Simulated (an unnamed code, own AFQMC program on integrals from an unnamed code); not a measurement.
# Se2+ (quartet): AFQMC on the coupled-cluster ladder at distance Se1–Se2 = 3.605 Å, cc-pVDZ

Aim: compute Se2+ (quartet) with auxiliary-field quantum Monte Carlo on the same integrals as coupled cluster, and set the energies side by side.

Program: unnamed code, Gaussian basis, and an in-house AFQMC program on its integrals; all values are calculated. Level of theory: cc-pVDZ, frozen cores. These are calculated values, not measurements.

To be run: PBE (unrestricted); r2SCAN (unrestricted); PBE0 (unrestricted); B3LYP (unrestricted); wB97M-V (unrestricted); B2PLYP (unrestricted); CCSD(T) on UHF; CCSDT(Q) on UHF; Phaseless AFQMC, CISD trial on UHF; Free-projection AFQMC, CISD trial on UHF; CCSD(T) on ROHF; CCSDT(Q) on ROHF; Phaseless AFQMC, CISD trial on ROHF; Phaseless AFQMC, single-determinant trial on ROHF; Phaseless AFQMC, CID trial on ROHF; Free-projection AFQMC, CISD trial on ROHF.

8 further runs of the same task are left out: 8 that didn't finish. Runs told in other sessions of the task aren't counted.

### 1 What is computed

The geometry derives from a PBE0/def2-TZVP stationary point (not a proven minimum). One bond is set to the value named and the two fragments are kept rigid. No spin-orbit coupling is included. The filled d shell of Se may be among the frozen orbitals whatever the setting's name suggests.

2 atoms, charge 1, spin multiplicity 4.

Atoms are counted from 1 here; the program's logs count them from 0.

No contacts short enough for the rule that draws bonds.

### 2 PBE (unrestricted)

The input, in.yaml:

```yaml
crystal:
  periodic: [false, false, false]
  atoms:
    - {symbol: Se, position_ang: [0.000000, 0.000000, 0.000000]}
    - {symbol: Se, position_ang: [0.000000, 0.000000, 3.605000]}
basis:
  gaussian: {orbitals: cc-pVDZ}
total_charge: 1
magnetization: {spin_polarized: true, initial_magnetization: 3}
hamiltonian: {xc: {name: PBE}}
output: {orbitals: {seedname: orbitals}}
```

Command:

```console
dft run in.yaml --threads 1 --pin off --events-out ev --progress --plain --max-ram 1382MiB
```

What it wrote:

```text
Functional definition: PBE
  name "PBE"
  cite "Perdew, Burke & Ernzerhof, Phys. Rev. Lett. 77, 3865 (1996) doi:10.1103/PhysRevLett.77.3865"
  parent pbe
  parameter kappa = 0.804
  parameter beta = 0.06672455060314922
  exchange = pbe_x(kappa = kappa, mu = beta*pi^2/3)
  correlation = pbe_c(beta = beta)
662 factors; integrals over basis functions are off by at most 1.4e-4 eV
mean field evaluation 1: about -130665.3520 eV, gradient 6.3e0 eV
mean field evaluation 2: about -130665.5458 eV, gradient 4.5e0 eV
mean field evaluation 4: about -130665.6460 eV, gradient 1.0e0 eV
mean field evaluation 8: about -130665.6541 eV, gradient 1.8e-2 eV
mean field evaluation 16: about -130665.7540 eV, gradient 1.5e0 eV
mean field evaluation 32: about -130665.8975 eV, gradient 7.5e-3 eV
mean field evaluation 64: about -130665.6539 eV, gradient 1.6e-1 eV
mean field evaluation 96: about -130665.6546 eV, gradient 4.6e-2 eV
mean field evaluation 128: about -130665.7784 eV, gradient 1.2e-1 eV
mean field evaluation 160: about -130665.8766 eV, gradient 3.3e-1 eV
mean field evaluation 192: about -130665.8955 eV, gradient 8.6e-2 eV
mean field evaluation 224: about -130665.8126 eV, gradient 2.0e0 eV
mean field evaluation 256: about -130664.3095 eV, gradient 6.4e0 eV
mean field evaluation 288: about -130665.4026 eV, gradient 4.4e0 eV
mean field evaluation 320: about -130665.7176 eV, gradient 1.4e-1 eV
mean field -130665.89753230 eV, -4801.8831657856 hartree, gradient 6.1e-6 eV, S^2 4.737412; 21 other end points of the search recorded, 0 dependent functions left out
reference -130665.89755791 eV, -4801.8831667269 hartree; 35, 32 occupied and 19, 22 virtual orbitals, 662 factors
Total energy: -130665.89755791 eV, -4801.8831667269 hartree
```

Wall time 13 s (1 thread of Intel Xeon 6975P-C (Granite Rapids), shared host).

From the report: ⟨S²⟩ of the determinant 4.737 (pure quartet: 3.75). The determinant of PBE (⟨S²⟩ 4.74) is far from a pure spin state, so its energy mixes those of several spin states; that is harmless only where they are near-degenerate.

### 3 r2SCAN (unrestricted)

in.yaml, as its differences from that of step 2:

```diff
@@ -9,3 +9,2 @@
 magnetization: {spin_polarized: true, initial_magnetization: 3}
-hamiltonian: {xc: {name: PBE}}
-output: {orbitals: {seedname: orbitals}}
+hamiltonian: {xc: {name: r2SCAN}}
```

The command is unchanged.

What it wrote, cut to the lines that bear on the results:

```text
Functional definition: r2SCAN
  name "r2SCAN"
  cite "Furness, Kaplan, Ning, Perdew & Sun, J. Phys. Chem. Lett. 11, 8208 (2020) doi:10.1021/acs.jpclett.0c02405"
  cite "Furness, Kaplan, Ning, Perdew & Sun, J. Phys. Chem. Lett. 11, 9248 (2020) doi:10.1021/acs.jpclett.0c03077"
  parent r2scan
[...]
662 factors; integrals over basis functions are off by at most 1.4e-4 eV
[...]
mean field -130684.75711561 eV, -4802.5762426886 hartree, gradient 1.4e-6 eV, S^2 4.752960; 19 other end points of the search recorded, 0 dependent functions left out
reference -130684.75712411 eV, -4802.5762430011 hartree; 35, 32 occupied and 19, 22 virtual orbitals, 662 factors
Total energy: -130684.75712411 eV, -4802.5762430011 hartree
```

Run time: 30 s. Hardware: 1 thread of Intel Xeon 6975P-C (Granite Rapids), shared host.

From the report: ⟨S²⟩ of the determinant 4.753 (pure quartet: 3.75). The determinant of r2SCAN (⟨S²⟩ 4.75) is far from a pure spin state, so its energy mixes those of several spin states; that is harmless only where they are near-degenerate.

### 4 PBE0 (unrestricted)

in.yaml, as its differences from that of step 3:

```diff
@@ -9,2 +9,3 @@
 magnetization: {spin_polarized: true, initial_magnetization: 3}
-hamiltonian: {xc: {name: r2SCAN}}
+hamiltonian: {xc: {name: PBE0}}
+output: {orbitals: {seedname: orbitals}}
```

Same command.

What it wrote, cut to the lines that bear on the results:

```text
Functional definition: PBE0
  name "PBE0"
  cite "Adamo & Barone, J. Chem. Phys. 110, 6158 (1999) doi:10.1063/1.478522"
  cite "Perdew, Burke & Ernzerhof, Phys. Rev. Lett. 77, 3865 (1996) doi:10.1103/PhysRevLett.77.3865"
  parent pbe
[...]
662 factors; integrals over basis functions are off by at most 1.4e-4 eV
[...]
mean field -130669.97515921 eV, -4802.0330158106 hartree, gradient 3.0e-6 eV, S^2 4.753836; 14 other end points of the search recorded, 0 dependent functions left out
reference -130669.97517845 eV, -4802.0330165178 hartree; 35, 32 occupied and 19, 22 virtual orbitals, 662 factors
Total energy: -130669.97517845 eV, -4802.0330165178 hartree
```

It took 11 s on 1 thread of Intel Xeon 6975P-C (Granite Rapids), shared host.

From the report: ⟨S²⟩ of the determinant 4.754 (pure quartet: 3.75). The determinant of PBE0 (⟨S²⟩ 4.75) is far from a pure spin state, so its energy mixes those of several spin states; that is harmless only where they are near-degenerate.

### 5 B3LYP (unrestricted)

in.yaml, as its differences from that of step 4:

```diff
@@ -9,3 +9,2 @@
 magnetization: {spin_polarized: true, initial_magnetization: 3}
-hamiltonian: {xc: {name: PBE0}}
-output: {orbitals: {seedname: orbitals}}
+hamiltonian: {xc: {name: B3LYP}}
```

Same command.

What it wrote, cut to the lines that bear on the results:

```text
Functional definition: B3LYP
  name "B3LYP"
  cite "Stephens, Devlin, Chabalowski & Frisch, J. Phys. Chem. 98, 11623 (1994) doi:10.1021/j100096a001"
  cite "Becke, Phys. Rev. A 38, 3098 (1988) doi:10.1103/PhysRevA.38.3098"
  cite "Lee, Yang & Parr, Phys. Rev. B 37, 785 (1988) doi:10.1103/PhysRevB.37.785"
  cite "Vosko, Wilk & Nusair, Can. J. Phys. 58, 1200 (1980) doi:10.1139/p80-159"
[...]
662 factors; integrals over basis functions are off by at most 1.4e-4 eV
[...]
mean field -130687.43612666 eV, -4802.6746945289 hartree, gradient 3.8e-6 eV, S^2 4.748447; 18 other end points of the search recorded, 0 dependent functions left out
reference -130687.43631114 eV, -4802.6747013086 hartree; 35, 32 occupied and 19, 22 virtual orbitals, 662 factors
Total energy: -130687.43631114 eV, -4802.6747013086 hartree
```

Wall time 17 s (1 thread of Intel Xeon 6975P-C (Granite Rapids), shared host).

From the report: ⟨S²⟩ of the determinant 4.748 (pure quartet: 3.75). The determinant of B3LYP (⟨S²⟩ 4.75) is far from a pure spin state, so its energy mixes those of several spin states; that is harmless only where they are near-degenerate.

### 6 wB97M-V (unrestricted)

in.yaml, as its differences from that of step 5:

```diff
@@ -9,2 +9,3 @@
 magnetization: {spin_polarized: true, initial_magnetization: 3}
-hamiltonian: {xc: {name: B3LYP}}
+hamiltonian: {xc: {name: wB97M-V}}
+output: {orbitals: {seedname: orbitals}}
```

Launched as before.

What it wrote, cut to the lines that bear on the results:

```text
Functional definition: wB97M-V
  name "wB97M-V"
  cite "Mardirossian & Head-Gordon, J. Chem. Phys. 144, 214110 (2016) doi:10.1063/1.4952647"
  cite "Becke, J. Chem. Phys. 107, 8554 (1997) doi:10.1063/1.475007"
  cite "Vydrov & Van Voorhis, J. Chem. Phys. 133, 244103 (2010) doi:10.1063/1.3521275"
  # Of w^i u^j: cxij and so on, Table III.
[...]
  gx(w, u) = 1 - cx + cx01*u + cx10*w
  gss(w, u) = css00 + css04*u^4 + css10*w + css20*w^2 + css43*w^4*u^3
  gos(w, u) = cos00 + cos10*w + (cos20 + cos21*u)*w^2 + (cos60 + cos61*u)*w^6
[...]
      + integral(e_c_pw_mod_opposite_spin*gos(b97_w_opposite, b97_u_opposite)) + vv10(b, c)
662 factors; integrals over basis functions are off by at most 1.4e-4 eV
139 factors; integrals over basis functions are off by at most 7.9e-6 eV
[...]
mean field -130678.12378166 eV, -4802.3324721624 hartree, gradient 5.9e-6 eV, S^2 4.756064; 10 other end points of the search recorded, 0 dependent functions left out
reference -130678.12381131 eV, -4802.3324732521 hartree; 35, 32 occupied and 19, 22 virtual orbitals, 662 factors
Total energy: -130678.12381131 eV, -4802.3324732521 hartree
```

Run time: 21 s. Hardware: 1 thread of Intel Xeon 6975P-C (Granite Rapids), shared host; peak memory 0.31 GiB.

From the report: ⟨S²⟩ of the determinant 4.756 (pure quartet: 3.75). The determinant of wB97M-V (⟨S²⟩ 4.76) is far from a pure spin state, so its energy mixes those of several spin states; that is harmless only where they are near-degenerate.

### 7 B2PLYP (unrestricted)

in.yaml, as its differences from that of step 6:

```diff
@@ -9,3 +9,3 @@
 magnetization: {spin_polarized: true, initial_magnetization: 3}
-hamiltonian: {xc: {name: wB97M-V}}
-output: {orbitals: {seedname: orbitals}}
+hamiltonian: {xc: {name: B2PLYP}}
+correlation: {electrons: outside_noble_gas}
```

Same command.

What it wrote, cut to the lines that bear on the results:

```text
Functional definition: B2PLYP
  name "B2PLYP"
  cite "Grimme, J. Chem. Phys. 124, 034108 (2006) doi:10.1063/1.2148954"
  cite "Becke, Phys. Rev. A 38, 3098 (1988) doi:10.1103/PhysRevA.38.3098"
  cite "Lee, Yang & Parr, Phys. Rev. B 37, 785 (1988) doi:10.1103/PhysRevB.37.785"
[...]
662 factors; integrals over basis functions are off by at most 1.4e-4 eV
[...]
mean field -130661.27350694 eV, -4801.7132359879 hartree, gradient 2.0e-6 eV, S^2 4.762709; 13 other end points of the search recorded, 0 dependent functions left out
28 core orbitals not correlated: weight in the atoms' cores, before any rotation towards them, 1.000 or more for the frozen orbitals, at most 0.000 for the correlated occupied ones
reference -130661.27362459 eV, -4801.7132403115 hartree; 7, 4 occupied and 19, 22 virtual orbitals, 662 factors
second order -4.50827023 eV of doubles, -0.00000000 eV of singles
Total energy: -130662.49085755 eV, -4801.7579727978 hartree
```

Run time: 9 s. Hardware: 1 thread of Intel Xeon 6975P-C (Granite Rapids), shared host.

From the report: ⟨S²⟩ of the determinant 4.763 (pure quartet: 3.75). The determinant of B2PLYP (⟨S²⟩ 4.76) is far from a pure spin state, so its energy mixes those of several spin states; that is harmless only where they are near-degenerate.

### 8 CCSD(T) on UHF

in.yaml, as its differences from that of step 7:

```diff
@@ -9,3 +9,2 @@
 magnetization: {spin_polarized: true, initial_magnetization: 3}
-hamiltonian: {xc: {name: B2PLYP}}
-correlation: {electrons: outside_noble_gas}
+correlation: {method: ccsd_t, electrons: outside_noble_gas, hamiltonian_folder: ham}
```

Launched as before.

What it wrote, cut to the lines that bear on the results:

```text
Functional definition: HF
  name "HF"
  cite "Fock, Z. Phys. 61, 126 (1930) doi:10.1007/BF01340294"
  parent pbe
[...]
662 factors; integrals over basis functions are off by at most 1.4e-4 eV
[...]
mean field -130595.02374702 eV, -4799.2786022166 hartree, gradient 2.3e-6 eV, S^2 4.775248; 36 other end points of the search recorded, 0 dependent functions left out
determinant -130595.02374702 eV, -4799.2786022166 hartree, with singles and doubles -130599.62339677 eV, -4799.4476362269 hartree
determinant -130594.68069710 eV, -4799.2659953645 hartree, with singles and doubles -130599.19927678 eV, -4799.4320501049 hartree
determinant -130594.55623740 eV, -4799.2614215548 hartree, with singles and doubles -130599.21190990 eV, -4799.4325143636 hartree
determinant -130594.41895276 eV, -4799.2563764375 hartree, with singles and doubles -130598.87074672 eV, -4799.4199768480 hartree
[...]
determinant -130595.02374702 eV, -4799.2786022166 hartree, with singles and doubles -130599.66318069 eV, -4799.4490982592 hartree
determinant -130594.68069710 eV, -4799.2659953645 hartree, with singles and doubles -130599.23152085 eV, -4799.4332350527 hartree
determinant -130594.55623740 eV, -4799.2614215548 hartree, with singles and doubles -130599.25828926 eV, -4799.4342187737 hartree
28 core orbitals not correlated: weight in the atoms' cores, before any rotation towards them, 1.000 or more for the frozen orbitals, at most 0.000 for the correlated occupied ones
reference -130595.02374702 eV, -4799.2786022166 hartree; 7, 4 occupied and 19, 22 virtual orbitals, 662 factors
second order -3.55307059 eV of doubles, -0.00000000 eV of singles
cycle   1  -4.63943138 eV  change    2.3e-6 eV  update   4.2e-6
perturbative correction -0.22762357 eV, -0.0083650118 hartree
WARN: the results are in doubt because among natural orbitals the method converges to other amplitudes
Total energy: -130599.89080197 eV, -4799.4574631871 hartree
In doubt: among natural orbitals the method converges to other amplitudes
```

It took 36 s on 1 thread of Intel Xeon 6975P-C (Granite Rapids), shared host.

From the report: ⟨S²⟩ of the determinant 4.775 (pure quartet: 3.75); correlation -4.8671 eV; T1 0.033; largest double amplitude 0.31. The determinant of CCSD(T) (⟨S²⟩ 4.78) is far from a pure spin state, so its energy mixes those of several spin states; high orders of coupled cluster remove much of that, low ones don't. Mind the lines of doubt at the end of the log.

This run also writes the integrals to the folder ham.

### 9 CCSDT(Q) on UHF

in.yaml, as its differences from that of step 8:

```diff
@@ -9,2 +9,2 @@
 magnetization: {spin_polarized: true, initial_magnetization: 3}
-correlation: {method: ccsd_t, electrons: outside_noble_gas, hamiltonian_folder: ham}
+correlation: {method: ccsdt_q, electrons: outside_noble_gas}
```

Same command.

What it wrote, cut to the lines that bear on the results:

```text
Functional definition: HF
  name "HF"
  cite "Fock, Z. Phys. 61, 126 (1930) doi:10.1007/BF01340294"
  parent pbe
[...]
1031 factors; integrals over basis functions are off by at most 1.6e-7 eV
[...]
mean field -130595.02377424 eV, -4799.2786032169 hartree, gradient 2.1e-6 eV, S^2 4.775248; 38 other end points of the search recorded, 0 dependent functions left out
determinant -130595.02377424 eV, -4799.2786032169 hartree, with singles and doubles -130599.62342362 eV, -4799.4476372137 hartree
determinant -130594.68071486 eV, -4799.2659960173 hartree, with singles and doubles -130599.19929281 eV, -4799.4320506941 hartree
determinant -130594.55626749 eV, -4799.2614226608 hartree, with singles and doubles -130599.21194008 eV, -4799.4325154725 hartree
determinant -130594.41897806 eV, -4799.2563773671 hartree, with singles and doubles -130598.87077257 eV, -4799.4199777980 hartree
[...]
determinant -130594.68071486 eV, -4799.2659960173 hartree, with singles and doubles -130599.23153533 eV, -4799.4332355846 hartree
determinant -130594.55626749 eV, -4799.2614226608 hartree, with singles and doubles -130599.25831924 eV, -4799.4342198754 hartree
28 core orbitals not correlated: weight in the atoms' cores, before any rotation towards them, 1.000 or more for the frozen orbitals, at most 0.000 for the correlated occupied ones
reference -130595.02377424 eV, -4799.2786032169 hartree; 7, 4 occupied and 19, 22 virtual orbitals, 1031 factors
second order -3.55307019 eV of doubles, -0.00000000 eV of singles
cycle   1  -4.21605650 eV  change   -6.6e-1 eV  update   7.2e-2
[...]
cycle   6  -5.25794061 eV  change    6.1e-7 eV  update   3.5e-7
perturbative correction -0.13441051 eV, -0.0049394952 hartree
WARN: the results are in doubt because among natural orbitals the method converges to other amplitudes
Total energy: -130600.41612536 eV, -4799.4767684654 hartree
In doubt: among natural orbitals the method converges to other amplitudes
```

It took 62 s on 1 thread of Intel Xeon 6975P-C (Granite Rapids), shared host.

From the report: ⟨S²⟩ of the determinant 4.775 (pure quartet: 3.75); correlation -5.3924 eV; T1 0.056; largest double amplitude 0.89. The determinant of CCSDT(Q) (⟨S²⟩ 4.78) is far from a pure spin state, so its energy mixes those of several spin states; high orders of coupled cluster remove much of that, low ones don't. The program marks this result as in doubt; its last lines say why.

### 10 Phaseless AFQMC, CISD trial on UHF

It reads the integrals that the CCSD(T) run on this determinant wrote.

Command:

```console
afqmc ham --method phaseless --trial cisd --walkers 60 --populations 1 --least-time 40 --time-step 0.005 --steps-per-block 50 --equilibration-blocks 40 --max-blocks 300 --target-error 0.0008 --factor-cut 1e-05 --start spin_pure --seed 4971 --release-times 0.24,0.51,0.99,1.62,2.4 --release-step 0.03 --release-every 4 --taylor-order 6
```

What it wrote:

```text
orbitals 26  electrons 7 4  factors 154 of 662
reference energy -4799.27860222 Eh
CCSD correlation -0.17049332 Eh in 22 cycles, weight of the determinant in the CISD state 0.8015
energy of the start -4799.446850 Eh
 block  time / (1/Eh)  mean weight  energy / Eh
     1     0.250  1.0003  -4799.445477
     2     0.500  0.9990  -4799.445873
     3     0.750  1.0008  -4799.448014
     4     1.000  0.9996  -4799.449429
     5     1.250  0.9992  -4799.449601
     6     1.500  1.0006  -4799.447849
     7     1.750  1.0012  -4799.448933
     8     2.000  0.9995  -4799.453755
     9     2.250  1.0002  -4799.464702
    10     2.500  0.9982  -4799.459567
    11     2.750  0.9983  -4799.458800
    16     4.000  0.9993  -4799.450863
    21     5.250  0.9997  -4799.452006
    26     6.500  0.9993  -4799.457480
    31     7.750  1.0012  -4799.453917
    36     9.000  0.9994  -4799.460971
    41    10.250  0.9986  -4799.457014
    46    11.500  0.9997  -4799.455411
    51    12.750  1.0006  -4799.452441
    56    14.000  1.0010  -4799.455204
    61    15.250  1.0013  -4799.454646
    66    16.500  0.9969  -4799.446131
    71    17.750  1.0013  -4799.453207
    76    19.000  1.0009  -4799.453177
    81    20.250  0.9995  -4799.456242
    86    21.500  1.0008  -4799.459374
    91    22.750  1.0003  -4799.450741
    96    24.000  1.0016  -4799.449946
   101    25.250  0.9871  -4799.447839
   106    26.500  0.9972  -4799.452388
   111    27.750  1.0012  -4799.454756
   116    29.000  0.9981  -4799.444184
   121    30.250  0.9999  -4799.447161
   126    31.500  1.0028  -4799.457799
   131    32.750  1.0015  -4799.455294
   136    34.000  1.0014  -4799.444169
   141    35.250  0.9995  -4799.438520
   146    36.500  1.0002  -4799.447950
   151    37.750  0.9989  -4799.460092
   156    39.000  0.9980  -4799.450904
   161    40.250  0.9980  -4799.443856
   166    41.500  1.0011  -4799.457330
   171    42.750  1.0018  -4799.461600
   176    44.000  0.9986  -4799.451078
   181    45.250  1.0000  -4799.459594
   186    46.500  1.0003  -4799.461356
   191    47.750  0.9998  -4799.460643
   196    49.000  0.9837  -4799.455753
   201    50.250  0.9983  -4799.456764
   206    51.500  1.0000  -4799.446511
   211    52.750  0.9987  -4799.459056
   216    54.000  1.0000  -4799.448151
   221    55.250  0.9987  -4799.445686
   226    56.500  0.9939  -4799.456459
blocks merged  error / Eh  count
     1  0.000409  190
     2  0.000525  95
     4  0.000651  47
     8  0.000796  23
    16  0.000999  11
released: time / (1/Eh)  energy / Eh  error  mean overlap
  0.24  -4799.454095  0.000896  0.9901
  0.51  -4799.454696  0.001307  0.9905
  0.99  -4799.454186  0.001006  0.9902
  1.62  -4799.454561  0.001254  0.9700
  2.40  -4799.457861  0.001504  0.9300
energy -4799.453150 +/- 0.000796 Eh
```

Energy -130599.7734 ± 0.0217 eV. Caveats: constraint bias not in the error; other amplitudes. The error still grows with block length (0.0177 to 0.0272 eV), so the bar may be too small.

### 11 Free-projection AFQMC, CISD trial on UHF (settings varied)

It reads the integrals that the CCSD(T) run on this determinant wrote.

Command:

```console
afqmc ham --method free --trial cisd --walkers 50 --time-step 0.02 --max-blocks 60 --target-error 0.0016 --factor-cut 1e-05 --seed 4953 --times 0.0,0.2,0.4,0.8,1.2 --taylor-order 4
```

What it wrote:

```text
orbitals 26  electrons 7 4  factors 154 of 662
reference energy -4799.27860222 Eh
CCSD correlation -0.17049332 Eh in 22 cycles, weight of the determinant in the CISD state 0.8015
repeat  energy at the last time / Eh  error
    10  -4799.458524  0.001010
    20  -4799.457363  0.000628
    30  -4799.457870  0.000578
time / (1/Eh)  energy / Eh  error  mean overlap
  0.00  -4799.448742  0.000277  1.2450
  0.20  -4799.451921  0.000281  1.2469
  0.40  -4799.453996  0.000232  1.2464
  0.80  -4799.456755  0.000354  1.2457
  1.20  -4799.457755  0.000566  1.2609
energy -4799.457755 +/- 0.000566 Eh
```

Energy -130599.8987 ± 0.0154 eV. Caveats: remainder of the start not in the error; start is not spin pure; other amplitudes.

(Part 1 of 2 ends here.)
